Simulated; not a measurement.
# Cu3O2 (I4/mmm): notebook

Runs on Cu3O2. Level: PBEsol. Tasks: relaxation of cell and atoms.

Program: an electronic-structure code. These are calculated values, not measurements. Logs are shortened: lines on timing, memory, paths and dates and some standing lists are left out, and cuts for length are marked.

## 1. The crystal as given

The structure is tetragonal, space group I4/mmm (No. 139). Conventional cell: a = 4.046 Å, b = 4.046 Å, c = 7.347 Å, α = 90.00°, β = 90.00°, γ = 90.00°. Cu (site symmetry 4/mmm) has 4 O at 2.02 Å as nearest neighbours. Cu (site symmetry -4m2) is surrounded by 2 O at 1.84 Å. O (site symmetry mmm) has 4 Cu at 1.84 to 2.02 Å as nearest neighbours.

The cell comes from a database or a generator and needn't be the stable form of this composition.

## 2. Relaxation of cell and atoms, PBEsol, target pressure 5 GPa, at which the enthalpy is minimised

The input, input.yaml:

```yaml
crystal:
  lattice:
    - [-2.022982, 2.022982, 3.673617]
    - [2.022982, -2.022982, 3.673617]
    - [2.022982, 2.022982, -3.673617]
  atoms:
    - { symbol: Cu, position: [0.0, 0.0, 0.0] }
    - { symbol: Cu, position: [0.75, 0.25, 0.5] }
    - { symbol: Cu, position: [0.25, 0.75, 0.5] }
    - { symbol: O, position: [0.5, 0.0, 0.5] }
    - { symbol: O, position: [0.0, 0.5, 0.5] }
hamiltonian:
  xc: pbesol
  pseudopotentials: { kind: paw }
kpoints:
  mp_grid: { grid: [9, 9, 9] }
scf:
  occupations: { method: fermi_dirac, width: 0.05 }
output:
  forces: true
  stress: true
  eigenvalues: true
relax:
  f_tol: 0.01
  max_steps: 40
  cell: { stress_tol: 0.05, p_target: 5.0 }
```

Potentials or basis: built-in PAW.

Command:

```bash
$ dft run input.yaml --threads 2 --pin off --max-ram 5632MiB --backend cpu --events-out ev --progress --plain --runs-dir out
```

Standard output:

```text
Warning: RAYON_NUM_THREADS=2 ignored (pool sized by the plan → 2); use --threads N
Engine: dft, x86_64-unknown-linux-gnu
Pseudopotentials: kind: paw
Pseudopotential: Cu, paw, valence charge 19, recommended cutoff 420 eV (normal), Cu.paw
Pseudopotential: O, paw, valence charge 6, recommended cutoff 420 eV (normal), O.paw
Functional definition: PBEsol
  exchange = pbesol_x
  correlation = pbesol_c
Crystal: 5 atoms, lattice volume = 60.136 Å³
Basis set: ecut = 420 eV, 1209 PW (Γ), exchange–correlation on 64×64×64 points (8 copies of the dense FFT grid, shifted against one another)
Bands: 42, of which v1, the nominal top of the filled ones, is band 35 counted from 1 (34 counted from 0)
Symmetry: 16 space group operations
Space group: I4/mmm (ITA 139), of the structure as read, at distance tolerance 3.9e-5 Å
k-points: 75 of 729
Non-local potential: Cu, projectors of the file, l = 0: 3, l = 1: 2, l = 2: 3, l = 3: 1
Non-local potential: O, projectors of the file, l = 0: 2, l = 1: 2, l = 2: 1
PAW form: soft (Blöchl's): semilocal exchange-correlation on the pseudo side does not see the compensation charge
PAW frozen core: Cu, regenerated for the run's functional, and the local potential with it (the file was generated under x = pbe(κ = 0.804, μ = 0.2195149727645171), c = pbe(β = 0.06672455060314922))
PAW frozen core: O, regenerated for the run's functional, and the local potential with it (the file was generated under x = pbe(κ = 0.804, μ = 0.2195149727645171), c = pbe(β = 0.06672455060314922))
PAW one-centre angular grid: Cu, 590 points (default); XC on 64 Gauss nodes
PAW one-centre angular grid: O, 110 points (default); XC on 64 Gauss nodes
Initial density: superposition of atomic densities (neutral atoms: chi_scale 0, normalization atom), corrected by the library's trained network
Initial wavefunctions: pseudopotential atomic-orbital guess
Functional: x = pbesol(κ = 0.804, μ = 0.12345679012345678), c = pbesol(β = 0.046)
SCF iter   1: F=—  HF=-20884.510363 eV  |F-HF|=—  |Δ(HF+E_count)|=         —  Δρ=1.98e-2  dr2=1.44e-1  ethr=1.77e-3  ⟨swp⟩=6.0  Hψ=11891  notcnv=0  defer=8
preconditioner: auto → LDOS  [metal: Δε(μ)=0.018 eV  Ē_g=10.768 eV  σ=0.050 eV  W_gap=0.09  n_scr=22 (ndim 8)  ℏωp=32.1 eV  f_vac=0.087  D(μ)=2.01/eV (n_scr^D=14)  β→1.0]
SCF iter   2: F=—  HF=-20884.667589 eV  |F-HF|=—  |Δ(HF+E_count)|=   1.57e-1  Δρ=4.39e-2  dr2=6.61e-1  ethr=2.09e-4  ⟨swp⟩=3.0  Hψ=7050  notcnv=0  defer=154  recentre
SCF iter   3: F=—  HF=-20884.475226 eV  |F-HF|=—  |Δ(HF+E_count)|=   1.92e-1  Δρ=4.78e-3  dr2=8.12e-3  ethr=2.09e-4  ⟨swp⟩=3.0  Hψ=6184  notcnv=0  defer=154
SCF iter   4: F=—  HF=-20884.473304 eV  |F-HF|=—  |Δ(HF+E_count)|=   1.92e-3  Δρ=5.07e-4  dr2=7.02e-5  ethr=1.18e-5  ⟨swp⟩=2.0  Hψ=4987  notcnv=0  defer=153
SCF iter   5: F=—  HF=-20884.473306 eV  |F-HF|=—  |Δ(HF+E_count)|=   1.83e-6  Δρ=3.19e-4  dr2=3.94e-5  ethr=1.02e-7  ⟨swp⟩=2.0  Hψ=5207  notcnv=0  defer=153
SCF iter   6: F=—  HF=-20884.473304 eV  |F-HF|=—  |Δ(HF+E_count)|=   2.07e-6  Δρ=1.17e-4  dr2=5.81e-6  ethr=5.71e-8  ⟨swp⟩=1.1  Hψ=3002  notcnv=0  defer=153
SCF iter   7: F=—  HF=-20884.473303 eV  |F-HF|=—  |Δ(HF+E_count)|=   9.25e-7  Δρ=3.20e-5  dr2=4.35e-7  ethr=8.42e-9  ⟨swp⟩=2.3  Hψ=4023  notcnv=0  defer=153
SCF iter   8: F=-20884.473303 eV  HF=-20884.473303 eV  |F-HF|=2.26e-9  |Δ(HF+E_count)|=   3.98e-8  Δρ=2.69e-6  dr2=2.45e-9  ethr=1.45e-10  ⟨swp⟩=8.1  Hψ=11907  notcnv=0
SCF 1 converged in 8 iterations: F = -20884.473303 eV  dr2 = 2.45e-9
relax step   1: F+E_penalty+E_count = -20884.47330330 eV  Δ(F+E_penalty+E_count) = +0.000e0 eV  max|allowed force component| = 5.898e-18 eV/Å  Δτ_max = 0.0000 Å  P = -6.215 GPa  Ω = 60.136 Å³  (8 SCF iters, dr2 threshold 1.00e-7 eV, accepted)
Crystal: 5 atoms, lattice volume = 57.520 Å³
Basis set: ecut = 420 eV, 1113 PW (Γ), exchange–correlation on 64×64×64 points (8 copies of the dense FFT grid, shifted against one another)
Initial density: handed on by an earlier stage of this run
Initial wavefunctions: those handed on with the density
iter 1 solved again at ethr=8.12e-5 eV; its pass at ethr=3.10e-3 eV (dr2=5.60e-2 eV) is discarded
SCF iter   1: F=—  HF=-20884.544564 eV  |F-HF|=—  |Δ(HF+E_count)|=         —  Δρ=1.20e-2  dr2=5.64e-2  ethr=8.12e-5  ⟨swp⟩=1.9  Hψ=13284  notcnv=0
preconditioner: auto → LDOS  [metal: Δε(μ)=0.039 eV  Ē_g=11.118 eV  σ=0.050 eV  W_gap=0.19  n_scr=14 (ndim 8)  ℏωp=32.8 eV  f_vac=0.078  D(μ)=1.89/eV (n_scr^D=14)  β→1.0]
[... 61 lines left out ...]
iter 1 solved again at ethr=6.74e-8 eV; its pass at ethr=3.10e-3 eV (dr2=4.65e-5 eV) is discarded
SCF iter   1: F=—  HF=-20884.496964 eV  |F-HF|=—  |Δ(HF+E_count)|=         —  Δρ=1.89e-5  dr2=5.41e-8  ethr=6.74e-8  ⟨swp⟩=3.2  Hψ=19355  notcnv=0
preconditioner: auto → LDOS  [metal: Δε(μ)=0.041 eV  Ē_g=11.482 eV  σ=0.050 eV  W_gap=0.20  n_scr=14 (ndim 8)  ℏωp=33.6 eV  f_vac=0.071  D(μ)=1.76/eV (n_scr^D=14)  β→1.0]
SCF iter   2: F=—  HF=-20884.496963 eV  |F-HF|=—  |Δ(HF+E_count)|=   1.86e-6  Δρ=1.61e-5  dr2=7.87e-8  ethr=7.84e-11  ⟨swp⟩=2.3  Hψ=5872  notcnv=0
SCF iter   3: F=—  HF=-20884.496963 eV  |F-HF|=—  |Δ(HF+E_count)|=   7.94e-9  Δρ=1.03e-5  dr2=3.47e-8  ethr=7.84e-11  ⟨swp⟩=2.0  Hψ=5669  notcnv=0
SCF iter   4: F=—  HF=-20884.496963 eV  |F-HF|=—  |Δ(HF+E_count)|=   1.03e-8  Δρ=1.52e-6  dr2=9.77e-10  ethr=5.02e-11  ⟨swp⟩=2.0  Hψ=4470  notcnv=0
SCF iter   5: F=—  HF=-20884.496963 eV  |F-HF|=—  |Δ(HF+E_count)|=  1.13e-10  Δρ=1.20e-6  dr2=5.04e-10  ethr=1.42e-12  ⟨swp⟩=2.0  Hψ=4607  notcnv=0
SCF iter   6: F=-20884.496963 eV  HF=-20884.496963 eV  |F-HF|=4.73e-11  |Δ(HF+E_count)|=  7.28e-11  Δρ=3.58e-7  dr2=4.66e-11  ethr=1.00e-12  ⟨swp⟩=3.1  Hψ=12683  notcnv=0
SCF 7 converged in 6 iterations: F = -20884.496963 eV  dr2 = 4.66e-11
relax step   7: F+E_penalty+E_count = -20884.49696262 eV  Δ(F+E_penalty+E_count) = +3.626e-4 eV  max|allowed force component| = 1.735e-18 eV/Å  Δτ_max = 0.0000 Å  P = +4.989 GPa  Ω = 55.047 Å³  stress off target by 2.18e-2 GPa  SCF on the basis re-selected at this cell (its energy is not comparable with the rows above)  (6 SCF iters)
basis re-selected at this cell: Δ(F+E_penalty+E_count) = +3.626e-4 eV, ΔP = -0.008 GPa vs the last step (what re-selecting the basis moved, of the pressure what is left beyond the Pulay correction that the steps carried, after the strain that the cell walked since its last selection, with what the two solves' SCF thresholds leave and, on support functions, any second-order correction that the steps lacked; it is no measure of the basis error at this ecutwfc). This SCF's stress stands 2.18e-2 GPa from its target on what of the cell is left free (relax.cell.stress_tol is 5.00e-2 GPa) and its largest allowed force component is 1.73e-18 eV/Å (relax.f_tol is 1.00e-2 eV/Å): within both
SCF converged after 6 iterations
Free energy (F): -20884.496963 eV
Harris-Foulkes:  -20884.496963 eV  (|F-HF|=4.73e-11)
Internal energy: -20884.482336 eV  (E = F + TS)
E sigma→0 (E₀):  -20884.489649 eV
Entropy (-TS):   -0.014626 eV (-2.925 meV/atom)
Fermi energy:    12.028148 eV
--- Per-component energies (eV) ---
  E_band       = -1309.655982
  E_kinetic    = 1245.406353
  E_local      = -14759.659981  (includes V_loc(G=0)·N_el)
  E_nonlocal   = 1278.562349
  E_hartree    = 6437.483404
  E_xc         = -409.611558
  E_vxc        = -529.061259  (∫ρ·V_xc dr)
  E_paw        = -5184.460015  (= ΣΔE_a)
  E_vpaw       = -1419.876861  (= ΣTr[D̂ρ^β])
  E_aug_tail   = 0.005712  (compensation charges beyond the density's cutoff)
  E_ewald      = -9492.897783
  E_core_change = 0.689182  (= ΣΔE_core)
  E_smearing   = -0.014626  (= −TS)
  E_closure    = 0.000000  (closes the sum)
  Σ components = -20884.496963   (vs F -20884.496963, Δ=0.00e0)
--- Forces (eV/Å), atoms counted from 1 ---
  atom   1  Cu     0.00000000     0.00000000     0.00000000
  atom   2  Cu     0.00000000     0.00000000     0.00000000
  atom   3  Cu    -0.00000000     0.00000000     0.00000000
  atom   4  O     -0.00000000     0.00000000     0.00000000
  atom   5  O      0.00000000     0.00000000     0.00000000
  max |Σ_I F_I| component: 3.47e-18 eV/Å
--- Stress (GPa, compression-positive) ---
        4.994154       0.000000       0.000000
        0.000000       4.994154       0.000000
       -0.000000       0.000000       4.978173
  P = ⅓ Tr σ = 4.9888 GPa (49.888 kbar)
--- Band table (eV; the first three rows and the last of 75) ---
  k-point 0: bands = ["-100.4894", "-100.0783", "-100.0754", "-58.0368", "-58.0368", "-57.9913", "-57.8171", "-57.8165", "-57.5238", "-57.5238", "-57.5030", "-57.5030", "-7.7509", "-6.2325", "4.9355", "5.8191", "5.8191", "6.4383", "6.7382", "8.5119", "8.6417", "8.6417", "8.7479", "9.4423", "9.4423", "9.4890", "9.5250", "9.7001", "9.9543", "9.9543", "10.2598", "10.4735", "11.0444", "11.0444", "12.4773", "12.5519", "17.1633", "17.1633", "19.2906", "19.4567", "22.9392", "23.2476"]
  k-point 1: bands = ["-100.4894", "-100.0781", "-100.0756", "-58.0370", "-58.0368", "-57.9910", "-57.8172", "-57.8165", "-57.5239", "-57.5212", "-57.5057", "-57.5028", "-7.6691", "-6.2717", "4.8481", "5.5928", "5.8492", "6.4431", "6.8437", "8.2239", "8.6620", "8.6964", "8.8271", "8.9828", "9.0311", "9.5489", "9.9059", "9.9281", "9.9322", "10.0179", "10.3768", "10.5902", "11.0950", "11.1507", "12.2845", "12.7398", "16.0635", "17.6555", "19.6557", "20.5637", "23.3619", "23.4533"]
  k-point 2: bands = ["-100.4894", "-100.0777", "-100.0760", "-58.0376", "-58.0367", "-57.9905", "-57.8174", "-57.8164", "-57.5242", "-57.5146", "-57.5124", "-57.5024", "-7.4524", "-6.3683", "4.6328", "5.0484", "5.8546", "6.4604", "6.7721", "7.8095", "8.6609", "8.7960", "8.8200", "8.9796", "9.0438", "9.6656", "9.7642", "9.8965", "9.9482", "10.1643", "10.1885", "11.0927", "11.2189", "11.7822", "12.0100", "13.1899", "14.5010", "18.6443", "20.4810", "21.5990", "21.7529", "24.2864"]
  k-point 74: bands = ["-100.4893", "-100.0783", "-100.0754", "-58.0371", "-58.0370", "-57.9886", "-57.8200", "-57.8162", "-57.5228", "-57.5228", "-57.5038", "-57.5038", "-7.2708", "-6.6584", "3.6352", "6.1339", "6.3899", "7.5504", "7.6277", "8.1032", "8.1134", "8.2158", "8.2791", "8.4725", "8.9271", "9.3055", "9.6199", "9.8032", "10.0136", "10.0725", "10.1908", "10.4149", "10.6959", "11.6050", "11.6286", "15.8810", "16.7116", "17.6773", "18.5389", "19.8653", "22.9401", "25.2245"]
--- Relaxed structure (5 steps of the walk, 5 accepted, 2 SCFs on fresh bases) ---
  F+E_penalty+E_count = -20884.49696262 eV   max|allowed force component| = 1.735e-18 eV/Å   (the final SCF, on the basis selected at the relaxed cell)
  cell:  # Å, volume = 55.0468 Å³
    - [-1.949568606367288, 1.949568606367288, 3.6207204491935956]
    - [1.949568606367288, -1.949568606367288, 3.6207204491935956]
    - [1.949568606367288, 1.949568606367288, -3.6207204491935956]
  atoms:
    - { symbol: Cu, position: [5.316975600625734e-36, 1.171339524936791e-35, 6.545173594061761e-36] }
    - { symbol: Cu, position: [0.7500000000000001, 0.25, 0.5000000000000001] }
    - { symbol: Cu, position: [0.25, 0.7500000000000001, 0.5000000000000001] }
    - { symbol: O, position: [0.5000000000000001, 3.1796019501849336e-35, 0.5000000000000001] }
    - { symbol: O, position: [4.5652476617865563e-35, 0.5000000000000001, 0.5000000000000001] }
```

It took 12 s on 2 threads of AMD EPYC 9R45 (Zen 5), shared host; peak memory 0.53 GiB.

What came out:

- Free energy: -20884.4970 eV
- Relaxed volume: 11.01 Å³/atom
- Relaxed cell: a = 4.551 Å, b = 4.551 Å, c = 4.551 Å, α = 129.27°, β = 129.27°, γ = 74.58°
- Space group after relaxing (to 0.05 Å): I4/mmm (No. 139)
- Energy change on relaxing (the enthalpy is what falls): -4.7 meV/atom
- Ionic steps: 7
- Pressure after relaxing: 5.0 GPa
- Band gap on the k mesh: none (metal or under the smearing width)

The path:
| step | energy change (eV) | largest force (eV/Å) | volume (Å³) |
| --- | --- | --- | --- |
| 1 | 0.0000 | 0.0000 | 60.14 |
| 2 | -0.0616 | 0.0000 | 57.52 |
| 3 | -0.0258 | 0.0000 | 54.75 |
| 4 | -0.0387 | 0.0000 | 55.17 |
| 5 | -0.0272 | 0.0000 | 55.17 |
| 6 | -0.0240 | 0.0000 | 55.05 |
| 7 | -0.0237 | 0.0000 | 55.05 |

Final structure:
```yaml
crystal:
  lattice:
    - [-1.94957, 1.94957, 3.62072]
    - [1.94957, -1.94957, 3.62072]
    - [1.94957, 1.94957, -3.62072]
  atoms:
    - { symbol: Cu, position: [0.00000, 0.00000, 0.00000] }
    - { symbol: Cu, position: [0.75000, 0.25000, 0.50000] }
    - { symbol: Cu, position: [0.25000, 0.75000, 0.50000] }
    - { symbol: O, position: [0.50000, 0.00000, 0.50000] }
    - { symbol: O, position: [0.00000, 0.50000, 0.50000] }
```

Levels at points of the mesh, in eV from the Fermi level:
```
           k point  band 31  band 32  band 33  band 34  band 35  band 36  band 37  band 38  band 39  band 40
(0.00, 0.00, 0.00)    -1.77    -1.55    -0.98    -0.98     0.45     0.52     5.14     5.14     7.26     7.43
```

Caveat: the plane-wave basis is chosen anew once the cell has moved, so the energies of steps on either side of that aren't comparable; the pressure holds a Pulay correction of +0.5 GPa for the finite cutoff; an odd number of electrons without spin polarisation forces a metal; a magnetic or distorted state may lie lower; the run has no spin polarisation; semilocal functionals often make such compounds metallic where correlation or magnetic order opens a gap, which also shifts bond lengths; the PAW data sets come from PBE, with cores solved anew for the run's functional, which leaves a small shift of forces and pressure.

[end of part 1 of 2]
